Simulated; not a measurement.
# C₂H₅F₃OSn: single points with varied inputs, part 2 of 2

Gaussian basis; the settings change from run to run.

## (6) B2PLYP/def2-mTZVPP

Set apart from the defaults: unrestricted orbitals.

File in.yaml:

```yaml
crystal:
  periodic: [false, false, false]
  atoms:
    - {symbol: C, position_ang: [-0.000800, -0.758827, 1.915137]}
    - {symbol: C, position_ang: [0.381898, -0.517979, 0.478645]}
    - {symbol: O, position_ang: [-0.514940, 0.466028, -0.052134]}
    - {symbol: Sn, position_ang: [-0.349338, 1.047062, -1.869953]}
    - {symbol: F, position_ang: [-0.553174, -0.370595, -3.104089]}
    - {symbol: F, position_ang: [-1.665839, 2.337383, -2.249623]}
    - {symbol: F, position_ang: [1.339241, 1.816274, -2.232576]}
    - {symbol: H, position_ang: [-1.027262, -1.123034, 1.983139]}
    - {symbol: H, position_ang: [0.663163, -1.506295, 2.356376]}
    - {symbol: H, position_ang: [0.080802, 0.162728, 2.493895]}
    - {symbol: H, position_ang: [0.306997, -1.447273, -0.098000]}
    - {symbol: H, position_ang: [1.416155, -0.160575, 0.413183]}
basis:
  gaussian: {orbitals: def2-mTZVPP}
magnetization: {spin_polarized: true, initial_magnetization: 0}
hamiltonian: {xc: {name: B2PLYP}}
output: {forces: true}
```

Run with:

```sh
$ dft run in.yaml --threads 4 --pin off --events-out ev --progress --plain --max-ram 11315MiB
```

The log of the run (excerpt; [...] marks lines left out):

```text
Functional definition: B2PLYP
  name "B2PLYP"
  cite "Grimme, J. Chem. Phys. 124, 034108 (2006) doi:10.1063/1.2148954"
  cite "Becke, Phys. Rev. A 38, 3098 (1988) doi:10.1103/PhysRevA.38.3098"
  cite "Lee, Yang & Parr, Phys. Rev. B 37, 785 (1988) doi:10.1103/PhysRevB.37.785"
[...]
1866 factors; integrals over basis functions are off by at most 1.1e-3 eV
[...]
mean field -18164.54849449 eV, -667.5348447994 hartree, gradient 5.6e-6 eV, S^2 0.000000; 0 other end points of the search recorded, 0 dependent functions left out
10 core orbitals not correlated: weight in the atoms' cores, before any rotation towards them, 1.000 or more for the frozen orbitals, at most 0.000 for the correlated occupied ones
reference -18164.54868359 eV, -667.5348517488 hartree; 27, 27 occupied and 158, 158 virtual orbitals, 1866 factors
second order -43.53406928 eV of doubles, -0.00000000 eV of singles
[...]
Atom 2 at    -0.514940     0.466028    -0.052134 Å, force    -0.337222     0.132131     0.397624 eV/Å
Atom 3 at    -0.349338     1.047062    -1.869953 Å, force    -0.020498    -0.035078     0.132453 eV/Å
Atom 4 at    -0.553174    -0.370595    -3.104089 Å, force    -0.076603    -0.554127    -0.497437 eV/Å
Atom 5 at    -1.665839     2.337383    -2.249623 Å, force    -0.532474     0.516597    -0.140409 eV/Å
Atom 6 at     1.339241     1.816274    -2.232576 Å, force     0.665893     0.304013    -0.155176 eV/Å
Atom 7 at    -1.027262    -1.123034     1.983139 Å, force     0.062078     0.024504    -0.010532 eV/Å
Atom 8 at     0.663163    -1.506295     2.356376 Å, force    -0.033204     0.037413    -0.022405 eV/Å
Atom 9 at     0.080802     0.162728     2.493895 Å, force    -0.004823    -0.053029    -0.041248 eV/Å
Atom 10 at     0.306997    -1.447273    -0.098000 Å, force    -0.010970     0.076664     0.032793 eV/Å
Atom 11 at     1.416155    -0.160575     0.413183 Å, force    -0.083613    -0.008095    -0.000425 eV/Å
Dipole moment:     0.165442    -0.355530     0.535292 e Å
```

Run time: 39 s. Hardware: 4 threads of Arm Neoverse V1, shared host; peak memory 1.2 GiB.

Largest force 0.755 eV/Å, dipole 3.19 D, ⟨S²⟩ 0.000.

## (7) SVWN5/def2-mTZVP

Options: high accuracy.

in.yaml, as its differences from that of step 6:

```diff
@@ -16,5 +16,5 @@
 basis:
-  gaussian: {orbitals: def2-mTZVPP}
-magnetization: {spin_polarized: true, initial_magnetization: 0}
-hamiltonian: {xc: {name: B2PLYP}}
+  gaussian: {orbitals: def2-mTZVP}
+hamiltonian: {xc: {name: SVWN5}}
+accuracy: high
 output: {forces: true}
```

Launched as before.

The log of the run (excerpt; [...] marks lines left out):

```text
Functional definition: SVWN5
  name "SVWN5"
  cite "Dirac, Proc. Camb. Phil. Soc. 26, 376 (1930) doi:10.1017/S0305004100016108"
  cite "Slater, Phys. Rev. 81, 385 (1951) doi:10.1103/PhysRev.81.385"
  cite "Vosko, Wilk & Nusair, Can. J. Phys. 58, 1200 (1980) doi:10.1139/p80-159"
[...]
3496 factors; integrals over basis functions are off by at most 4.6e-8 eV
[...]
mean field -18096.83475293 eV, -665.0464106951 hartree, gradient 6.3e-8 eV, S^2 0.000000; 0 other end points of the search recorded, 0 dependent functions left out
[...]
reference -18096.83475877 eV, -665.0464109095 hartree; 37, 37 occupied and 133, 133 virtual orbitals, 3496 factors
Total energy: -18096.83475877 eV, -665.0464109095 hartree
Atom 0 at    -0.000800    -0.758827     1.915137 Å, force     0.083032     0.162252    -0.588693 eV/Å
Atom 1 at     0.381898    -0.517979     0.478645 Å, force    -0.250648     0.097678     0.298848 eV/Å
Atom 2 at    -0.514940     0.466028    -0.052134 Å, force    -0.128439    -0.120334     0.580267 eV/Å
Atom 3 at    -0.349338     1.047062    -1.869953 Å, force     0.005348    -0.095228     0.227944 eV/Å
Atom 4 at    -0.553174    -0.370595    -3.104089 Å, force    -0.055294    -0.430642    -0.398096 eV/Å
Atom 5 at    -1.665839     2.337383    -2.249623 Å, force    -0.384061     0.373915    -0.104758 eV/Å
Atom 6 at     1.339241     1.816274    -2.232576 Å, force     0.522616     0.237132    -0.131600 eV/Å
Atom 7 at    -1.027262    -1.123034     1.983139 Å, force    -0.290912    -0.102021     0.018297 eV/Å
Atom 8 at     0.663163    -1.506295     2.356376 Å, force     0.187188    -0.207070     0.114950 eV/Å
Atom 9 at     0.080802     0.162728     2.493895 Å, force     0.022448     0.261687     0.162855 eV/Å
Atom 10 at     0.306997    -1.447273    -0.098000 Å, force    -0.025252    -0.285205    -0.168262 eV/Å
Atom 11 at     1.416155    -0.160575     0.413183 Å, force     0.313973     0.107836    -0.011753 eV/Å
Dipole moment:     0.163466    -0.373902     0.585722 e Å
```

Run time: 9.5 s. Hardware: 4 threads of Arm Neoverse V1, shared host; peak memory 0.72 GiB.

Largest force 0.616 eV/Å, dipole 3.43 D.

## (8) PBE0-DH/ANO-RCC-VTZP

Options: a grid of angular degree 23.

in.yaml, as its differences from that of step 7:

```diff
@@ -16,5 +16,4 @@
 basis:
-  gaussian: {orbitals: def2-mTZVP}
-hamiltonian: {xc: {name: SVWN5}}
-accuracy: high
+  gaussian: {orbitals: ANO-RCC-VTZP, final_grid: {core_spheres: 8, valence_spheres: 7, degree: 23}}
+hamiltonian: {xc: {name: PBE0-DH}}
 output: {forces: true}
```

Same command.

The log of the run (excerpt; [...] marks lines left out):

```text
Functional definition: PBE0-DH
  name "PBE0-DH"
  cite "Brémond & Adamo, J. Chem. Phys. 135, 024106 (2011) doi:10.1063/1.3604569"
  cite "Perdew, Burke & Ernzerhof, Phys. Rev. Lett. 77, 3865 (1996) doi:10.1103/PhysRevLett.77.3865"
[...]
2018 factors; integrals over basis functions are off by at most 1.1e-3 eV
[...]
mean field -180408.11160133 eV, -6629.8758163387 hartree, gradient 9.2e-6 eV, S^2 0.000000; 0 other end points of the search recorded, 0 dependent functions left out
24 core orbitals not correlated: weight in the atoms' cores, before any rotation towards them, 1.000 or more for the frozen orbitals, at most 0.000 for the correlated occupied ones
reference -180408.11165651 eV, -6629.8758183667 hartree; 27, 27 occupied and 267, 267 virtual orbitals, 2018 factors
second order -61.08777207 eV of doubles, -0.00000000 eV of singles
[...]
Atom 2 at    -0.514940     0.466028    -0.052134 Å, force     0.143743    -0.032678    -0.229313 eV/Å
Atom 3 at    -0.349338     1.047062    -1.869953 Å, force    -0.003596     0.020756    -0.043753 eV/Å
Atom 4 at    -0.553174    -0.370595    -3.104089 Å, force     0.038391     0.252625     0.212887 eV/Å
Atom 5 at    -1.665839     2.337383    -2.249623 Å, force     0.236064    -0.229531     0.063294 eV/Å
Atom 6 at     1.339241     1.816274    -2.232576 Å, force    -0.298206    -0.136117     0.058135 eV/Å
Atom 7 at    -1.027262    -1.123034     1.983139 Å, force     0.149186     0.059119    -0.018660 eV/Å
Atom 8 at     0.663163    -1.506295     2.356376 Å, force    -0.094476     0.107600    -0.066133 eV/Å
Atom 9 at     0.080802     0.162728     2.493895 Å, force    -0.014259    -0.130445    -0.093883 eV/Å
Atom 10 at     0.306997    -1.447273    -0.098000 Å, force    -0.008544     0.158936     0.079743 eV/Å
Atom 11 at     1.416155    -0.160575     0.413183 Å, force    -0.174602    -0.034189     0.003424 eV/Å
Dipole moment:     0.165434    -0.362646     0.553180 e Å
```

Run time: 85 s. Hardware: 4 threads of Arm Neoverse V1, shared host; peak memory 2.1 GiB.

Largest force 0.335 eV/Å, dipole 3.27 D.

## (9) B97M-V/def2-TZVP

Options: charge +1, multiplicity 2, restricted open-shell orbitals, atoms shaken by 0.15 Å, a grid of angular degree 47, finite nuclei, the search for lower states set to full.

File in.yaml:

```yaml
crystal:
  periodic: [false, false, false]
  atoms:
    - {symbol: C, position_ang: [-0.083965, -1.021042, 2.047266]}
    - {symbol: C, position_ang: [0.434349, -0.699982, 0.657096]}
    - {symbol: O, position_ang: [-0.383128, 0.643987, -0.413218]}
    - {symbol: Sn, position_ang: [-0.394427, 0.907083, -1.858669]}
    - {symbol: F, position_ang: [-0.631893, -0.443404, -2.846194]}
    - {symbol: F, position_ang: [-1.797711, 2.333054, -2.597258]}
    - {symbol: F, position_ang: [1.470505, 1.856817, -2.027317]}
    - {symbol: H, position_ang: [-1.050276, -1.193614, 1.992429]}
    - {symbol: H, position_ang: [0.537339, -1.420246, 2.400941]}
    - {symbol: H, position_ang: [0.197344, 0.081024, 2.510726]}
    - {symbol: H, position_ang: [0.254503, -1.641289, -0.275543]}
    - {symbol: H, position_ang: [1.481838, -0.432047, 0.360885]}
basis:
  gaussian: {orbitals: def2-TZVP, final_grid: {core_spheres: 20, valence_spheres: 16, degree: 47}, nuclear_model: gaussian}
total_charge: 1
magnetization: {spin_polarized: false, initial_magnetization: 1}
hamiltonian: {xc: {name: B97M-V}}
scf: {lower_state_search: full}
output: {forces: true}
```

Same command.

The log of the run (excerpt; [...] marks lines left out):

```text
Functional definition: B97M-V
  name "B97M-V"
  cite "Mardirossian & Head-Gordon, J. Chem. Phys. 142, 074111 (2015) doi:10.1063/1.4907719"
  cite "Becke, J. Chem. Phys. 107, 8554 (1997) doi:10.1063/1.475007"
  cite "Vydrov & Van Voorhis, J. Chem. Phys. 133, 244103 (2010) doi:10.1063/1.3521275"
  # Of w^i u^j: cxij and so on, Table III.
[...]
  gx(w, u) = cx00 + cx01*u + cx02*u^2 + (cx10 + cx11*u)*w
  gss(w, u) = css00 + css02*u^2 + css10*w + (css32*w^3 + css42*w^4)*u^2
  gos(w, u) = cos00 + cos01*u + cos03*u^3 + cos10*w + cos32*w^3*u^2
[...]
      + integral(e_c_pw_mod_opposite_spin*gos(b97_w_opposite, b97_u_opposite)) + vv10(b, c)
1587 factors; their error is unknown
[...]
mean field -18165.57921824 eV, -667.5727231986 hartree, gradient 1.9e-6 eV, S^2 0.750000; 16 other end points of the search recorded, 0 dependent functions left out
[...]
Atom 2 at    -0.383128     0.643987    -0.413218 Å, force     1.442327    -8.637529    39.175736 eV/Å
Atom 3 at    -0.394427     0.907083    -1.858669 Å, force     0.506465    16.029562   -32.731905 eV/Å
Atom 4 at    -0.631893    -0.443404    -2.846194 Å, force    -1.089984    -6.875373    -5.642906 eV/Å
Atom 5 at    -1.797711     2.333054    -2.597258 Å, force     1.760230    -1.638299     0.869572 eV/Å
Atom 6 at     1.470505     1.856817    -2.027317 Å, force    -1.673747    -0.817984    -0.012961 eV/Å
Atom 7 at    -1.050276    -1.193614     1.992429 Å, force    -4.210699    -1.287587     0.698843 eV/Å
Atom 8 at     0.537339    -1.420246     2.400941 Å, force    15.295357   -11.600210     9.429966 eV/Å
Atom 9 at     0.197344     0.081024     2.510726 Å, force    -1.385491    -2.043382    -0.426787 eV/Å
Atom 10 at     0.254503    -1.641289    -0.275543 Å, force    -0.154319     2.576863     2.557165 eV/Å
Atom 11 at     1.481838    -0.432047     0.360885 Å, force    -1.042978     0.260347     1.052750 eV/Å
Dipole moment:     0.368247    -1.189735     1.694558 e Å
```

Run time: 5.5 min. Hardware: 4 threads of Arm Neoverse V1, shared host; peak memory 1.2 GiB.

Largest force 40.143 eV/Å.

## (10) The runs in one table

| level | charge | multiplicity | geometry | functions | energy (eV) | time |
| --- | --- | --- | --- | --- | --- | --- |
| wB97X-V/def2-SVPD | 1 | 2 | relaxed, point charge | 204 | -18159.696 | 79 s |
| B3LYP/def2-SVPD | 0 | 1 | relaxed | 204 | -18180.143 | 5.5 s |
| HF/def2-TZVPD | 0 | 3 | relaxed | 335 | -18104.050 | 16 s |
| rPW86-PBE/def2-TZVPD | 0 | 1 | shaken | 335 | -18219.945 | 12 s |
| B2PLYP/def2-mTZVPP | 0 | 1 | relaxed | 195 | -18176.303 | 39 s |
| SVWN5/def2-mTZVP | 0 | 1 | relaxed | 170 | -18096.835 | 9.5 s |
| PBE0-DH/ANO-RCC-VTZP | 0 | 1 | relaxed | 318 | -180415.748 | 85 s |
| B97M-V/def2-TZVP | 1 | 2 | shaken | 266 | -18165.579 | 5.5 min |

## (11) Results

This closing draws on all 2 parts.

| quantity | value |
| --- | --- |
| runs | 8 |
| quickest | B3LYP/def2-SVPD, 5.5 s |
| slowest | B97M-V/def2-TZVP, 5.5 min |
| spread of total energies, same state and geometry | 162318.9 eV |
| dipole, same state and geometry | 3.19 to 3.43 D |

**Reading.** Run time spans a factor of 60, from B3LYP/def2-SVPD to B97M-V/def2-TZVP. The jobs differ in tasks and options as well as level. Total energies at one charge and spin differ by 162319 eV between levels, so only differences within one level mean anything. Some of these runs are scalar-relativistic and others not, which shifts the totals of all-electron atoms past neon by several eV an atom and more; core potentials, where a basis has them, take the core out of the total altogether. At the PBE0-D4/def2-TZVP geometry and in the same state, the sound runs without point charges leave forces up to 1.20 eV/Å (B3LYP/def2-SVPD). At that geometry and state the dipole changes by 8 % between the lowest and highest value.
